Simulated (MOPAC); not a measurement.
**CHBrF2 (bromodifluoromethane) at AM1**

What is the adiabatic ionisation energy of CHBrF2 (bromodifluoromethane) at AM1? 

Program for the calculation: MOPAC 23.2.5.

6 further runs of the same task are left out: 6 set aside as unsound or not needed.

**The experiment to reproduce.**

From NIST CCCBDB, for the gas: dipole moment 1.5 D.

From Active Thermochemical Tables, for the gas at 298.15 K: heat of formation -101.4 kcal/mol.

The runs below are set against these values where they give the same quantity.

## Step 1: The structure to begin with

The species is CHBrF2 (5 atoms), meant as a singlet with charge 0. SMILES: `FC(F)Br`. All atoms were displaced at random from a relaxed shape. The run starts from this shape.

Bond lengths: F1–C2 1.341 Å, C2–F3 1.343 Å, C2–Br4 1.948 Å, C2–H5 1.106 Å. Angles: F1–C2–F3 107.2°, F1–C2–Br4 108.7°, F3–C2–Br4 110.4°, F1–C2–H5 109.7°, F3–C2–H5 110.8°, Br4–C2–H5 110.0°.

## Step 2: A geometry optimisation at AM1

input.mop reads:

```
AM1 CYCLES=300 GRADIENTS GNORM=0.01 DISP MULLIK AUX(PRECISION=6) THREADS=1
CHBrF2 optimise
FC(F)Br
F 0.163028 1 -0.626131 1 1.198865 1
C 0.136104 1 0.026510 1 0.028085 1
F 0.712348 1 -0.772161 1 -0.884888 1
Br -1.719674 1 0.374332 1 -0.450783 1
H 0.687647 1 0.980824 1 0.119720 1
```

The run is started by

```console
$ mopac input.mop
```

input.out:

```text
MOPAC v23.2.5
AM1 CALCULATION RESULTS
[...]
 *  GNORM      - EXIT WHEN GRADIENT NORM DROPS BELOW 0.010
[...]
           Empirical Formula: C H F2 Br  =     5 atoms
      MOLECULAR POINT GROUP   :   Cs
[...]
 CYCLE:     1 TIME:   0.000 TIME LEFT:  2.00D  GRAD.:   103.650 HEAT: -91.17519
[...]
 CYCLE:    27 TIME:   0.000 TIME LEFT:  2.00D  GRAD.:     0.039 HEAT: -96.88580
[...]
     SCF FIELD WAS ACHIEVED
[...]
                              SUM =        -96.88580 KCAL/MOL = FINAL HEAT OF FORMATION
          TOTAL ENERGY            =      -1465.77666 EV
          ELECTRONIC ENERGY       =      -3078.08274 EV
          CORE-CORE REPULSION     =       1612.30607 EV
          COSMO AREA              =         99.42 SQUARE ANGSTROMS
          COSMO VOLUME            =         83.71 CUBIC ANGSTROMS
          GRADIENT NORM           =          0.03911          =       0.01749 PER ATOM
          IONIZATION POTENTIAL    =         11.588086 EV
          HOMO LUMO ENERGIES (EV) =        -11.588 -0.859
          NO. OF FILLED LEVELS    =         13
          MOLECULAR WEIGHT        =        130.9197         POINT GROUP:  Cs
[...]
                             CARTESIAN COORDINATES
   1    F        0.255027576    -0.670614584     1.217509570
   2    C        0.124125473     0.005562953     0.034494882
   3    F        0.778525431    -0.807332529    -0.851351715
   4   Br       -1.783052920     0.416689124    -0.475317045
   5    H        0.606569978     1.021826019     0.089490486
           Empirical Formula: C H F2 Br  =     5 atoms
      MOLECULAR POINT GROUP   :   Cs
[...]
              NET ATOMIC CHARGES AND DIPOLE CONTRIBUTIONS
  ATOM NO.   TYPE          CHARGE      No. of ELECS.   s-Pop       p-Pop
    1          F          -0.138031        7.1380     1.92312     5.21491
    2          C           0.178577        3.8214     1.25222     2.56920
    3          F          -0.138009        7.1380     1.92311     5.21490
    4         Br          -0.042304        7.0423     1.98167     5.06063
    5          H           0.139766        0.8602     0.86023
 DIPOLE           X         Y         Z       TOTAL
 POINT-CHG.     0.191     1.586    -0.057     1.598
 HYBRID         0.391    -0.148     0.109     0.431
 SUM            0.581     1.438     0.052     1.552
[...]
 * JOB ENDED NORMALLY *
[...]
```

It took 0.06 s on 1 thread of Arm Neoverse N1, shared host.

Steps, from the record of the run:

```tsv
step	energy from the first frame kept (eV)	largest force (eV/Å)
0	0.0000	2.6597
2	-0.1460	2.5199
4	-0.1866	2.0067
6	-0.2368	0.3099
8	-0.2451	0.2035
10	-0.2476	0.0334
12	-0.2476	0.0054
14	-0.2476	0.0020
16	-0.2476	0.0012
18	-0.2476	0.0012
20	-0.2476	0.0012
22	-0.2476	0.0025
24	-0.2476	0.0012
26	-0.2476	0.0012
```

After the run. Bond lengths: F1–C2 1.369 Å, C2–F3 1.369 Å, C2–Br4 2.016 Å, C2–H5 1.126 Å. Angles: F1–C2–F3 102.7°, F1–C2–Br4 114.2°, F3–C2–Br4 114.2°, F1–C2–H5 111.3°, F3–C2–H5 111.3°, Br4–C2–H5 103.5°.

## Step 3: The doublet cation: a structure relaxation at AM1

mol.mop reads:

```
AM1 DISP DOUBLET GNORM=0.05 CHARGE=1 CYCLES=300 THREADS=1 AUX(PRECISION=6)
optimise of CHBrF2

F 0.255028 1 -0.670615 1 1.217510 1
C 0.124125 1 0.005563 1 0.034495 1
F 0.778525 1 -0.807333 1 -0.851352 1
Br -1.783053 1 0.416689 1 -0.475317 1
H 0.606570 1 1.021826 1 0.089490 1
```

The run is started by

```console
$ mopac mol.mop
```

mol.out:

```text
MOPAC v23.2.5
AM1 CALCULATION RESULTS
[...]
 *  GNORM      - EXIT WHEN GRADIENT NORM DROPS BELOW 0.050
[...]
           Empirical Formula: C H F2 Br  =     5 atoms
      MOLECULAR POINT GROUP   :   Cs
[...]
 CYCLE:     1 TIME:   0.016 TIME LEFT:  2.00D  GRAD.:   114.532 HEAT:  156.2272
[...]
 CYCLE:    29 TIME:   0.000 TIME LEFT:  2.00D  GRAD.:     0.043 HEAT:  144.8001
[...]
     SCF FIELD WAS ACHIEVED
[...]
                              SUM =        144.80013 KCAL/MOL = FINAL HEAT OF FORMATION
          TOTAL ENERGY            =      -1455.29617 EV
          ELECTRONIC ENERGY       =      -2993.11512 EV
          CORE-CORE REPULSION     =       1537.81895 EV
          COSMO AREA              =        104.97 SQUARE ANGSTROMS
          COSMO VOLUME            =         89.58 CUBIC ANGSTROMS
          GRADIENT NORM           =          0.04302          =       0.01924 PER ATOM
          IONIZATION POTENTIAL    =         16.749865 EV
          ALPHA SOMO LUMO (EV)    =        -17.491 -8.393
          BETA  SOMO LUMO (EV)    =        -16.750 -8.493
          NO. OF ALPHA ELECTRONS  =         13
          NO. OF BETA  ELECTRONS  =         12
          MOLECULAR WEIGHT        =        130.9197         POINT GROUP:  Cs
[...]
                             CARTESIAN COORDINATES
   1    F        0.340611166    -0.722352396     1.249509459
   2    C        0.519122617    -0.065559711     0.139348591
   3    F        0.867817107    -0.860138528    -0.831511882
   4   Br       -2.026475900     0.492221482    -0.542330923
   5    H        0.651157667     1.048704497     0.099139073
           Empirical Formula: C H F2 Br  =     5 atoms
      MOLECULAR POINT GROUP   :   Cs
[...]
              NET ATOMIC CHARGES AND DIPOLE CONTRIBUTIONS
  ATOM NO.   TYPE          CHARGE      No. of ELECS.   s-Pop       p-Pop
    1          F           0.037306        6.9627     1.90589     5.05681
    2          C           0.486638        3.5134     1.29053     2.22284
    3          F           0.037422        6.9626     1.90586     5.05672
    4         Br           0.147565        6.8524     1.99911     4.85333
    5          H           0.291069        0.7089     0.70893
 DIPOLE           X         Y         Z       TOTAL
 POINT-CHG.     5.750     1.028     1.388     6.004
 HYBRID        -0.088    -0.255    -0.005     0.270
 SUM            5.662     0.773     1.382     5.879
[...]
                    (S**2)  =    0.757960
[...]
 * JOB ENDED NORMALLY *
[...]
```

It took 0.1 s on 1 thread of Arm Neoverse N1, shared host.

Steps, from the record of the run:

```tsv
step	energy from the first frame kept (eV)	largest force (eV/Å)
0	0.0000	4.1748
2	-0.3487	2.3844
4	-0.4483	0.6043
6	-0.4850	0.1836
8	-0.4920	0.1458
10	-0.4930	0.0435
12	-0.4937	0.0482
14	-0.4944	0.0338
16	-0.4949	0.1180
18	-0.4953	0.0537
20	-0.4955	0.0102
22	-0.4955	0.0184
24	-0.4955	0.0044
26	-0.4955	0.0046
28	-0.4955	0.0012
```

After the run. Bond lengths: F1–C2 1.302 Å, C2–F3 1.302 Å, C2–H5 1.123 Å. Angles: F1–C2–F3 111.4°, F1–C2–H5 123.2°, F3–C2–H5 123.2°. A long bond or contact: C2–Br4 2.694 Å.

## Step 4: Results

At AM1:

| quantity | value |
| --- | --- |
| run 1, AM1: total energy at the end | -53.86630 Eh |
| run 1, AM1: dipole moment | 1.55 D |
| run 1, AM1: HOMO energy | -11.59 eV |
| run 1, AM1: LUMO energy | -0.86 eV |
| run 1, AM1: HOMO–LUMO gap | 10.73 eV |
| run 1, AM1: heat of formation | -96.9 kcal/mol |
| doublet cation: total energy at the end | -53.48115 Eh |
| doublet cation: HOMO energy (over α and β) | -16.75 eV |
| doublet cation: LUMO energy (over α and β) | -8.49 eV |
| doublet cation: heat of formation | 144.8 kcal/mol |
| doublet cation: ⟨S²⟩ | 0.758 |
| adiabatic ionisation energy (to the doublet cation, no zero-point term) | 10.480 eV |

The adiabatic ionisation energy (to the doublet cation, no zero-point term) is 10.48 eV (1011 kJ/mol). The second species lost a bond as it relaxed, so this leads to another structure. The optimisation (run 1, AM1) took 26 steps and changed the energy by -0.248 eV. The measured dipole moment is 1.50 D (NIST CCCBDB); the computed value is 0.05 D (3 %) too high. The measured heat of formation at 298 K is -101.4 kcal/mol (Active Thermochemical Tables); the method is off by +4.5 kcal/mol. The optimisation (doublet cation) took 28 steps and changed the energy by -0.496 eV.
